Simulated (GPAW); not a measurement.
Ti3As:

```
As Ti
1.0
     5.02177    0.00000    0.00000
     0.00000    5.02177    0.00000
     0.00000    0.00000    5.02177
As Ti
2 6
Cartesian
  0.0000 0.0000 0.0000
  2.5109 2.5109 2.5109
  0.0000 2.5109 3.7663
  0.0000 2.5109 1.2554
  3.7663 0.0000 2.5109
  1.2554 0.0000 2.5109
  2.5109 3.7663 0.0000
  2.5109 1.2554 0.0000
```

The cell comes from a database or a generator and needn't be the stable form of this composition.

| Item | Value |
| --- | --- |
| Program | GPAW 26.7.0 |
| Task | relaxation of cell and atoms |
| Functional | PBEsol |
| Dispersion | D3 |
| Potentials or basis | PAW data sets generated in the run's folder for this functional |
| Cutoff | 600 eV |
| Basis | pw |
| k mesh | 4 × 4 × 4 |
| Occupations | fermi-dirac, width 0.05 eV |
| Spin | no spin polarisation |

At the start: pressure -10.6 GPa; volume 15.83 Å³/atom.

**Question.** Where does the relaxation end?

**Answer.** Over 4 steps the energy falls by 39.4 meV/atom and the volume is 14.56 Å³/atom (-8.0 %); space group Pm-3n (No. 223, to 0.05 Å).

Step by step:
```
step  energy change (eV)  largest force (eV/Å)  pressure (GPa)  volume (Å³)
   1              0.0000                0.0000          -10.65       126.64
   2             -0.0432                0.0000          -10.05       125.93
   3             -0.3163                0.0000           -0.44       116.83
   4             -0.3150                0.0000            0.04       116.46
```

Final structure:
```cif
data_structure
_symmetry_space_group_name_H-M 'P 1'
_symmetry_Int_Tables_number 1
_cell_length_a 4.8834
_cell_length_b 4.8834
_cell_length_c 4.8834
_cell_angle_alpha 90.000
_cell_angle_beta 90.000
_cell_angle_gamma 90.000
_cell_volume 116.46
loop_
_atom_site_label
_atom_site_type_symbol
_atom_site_fract_x
_atom_site_fract_y
_atom_site_fract_z
_atom_site_occupancy
As1 As 0.00000 0.00000 0.00000 1
As2 As 0.50000 0.50000 0.50000 1
Ti1 Ti 0.00000 0.50000 0.75000 1
Ti2 Ti 0.00000 0.50000 0.25000 1
Ti3 Ti 0.75000 0.00000 0.50000 1
Ti4 Ti 0.25000 0.00000 0.50000 1
Ti5 Ti 0.50000 0.75000 0.00000 1
Ti6 Ti 0.50000 0.25000 0.00000 1
```

Caveat: the real-space grid changes only in steps as the cell moves; pairwise dispersion overbinds metals, which lowers pressure and volume.

The PBEsol+D3 cell relaxation behind this (8 atoms in its input) took 4.8 min of wall time on one thread of Arm Neoverse V1. The host was shared, so the time is rough.
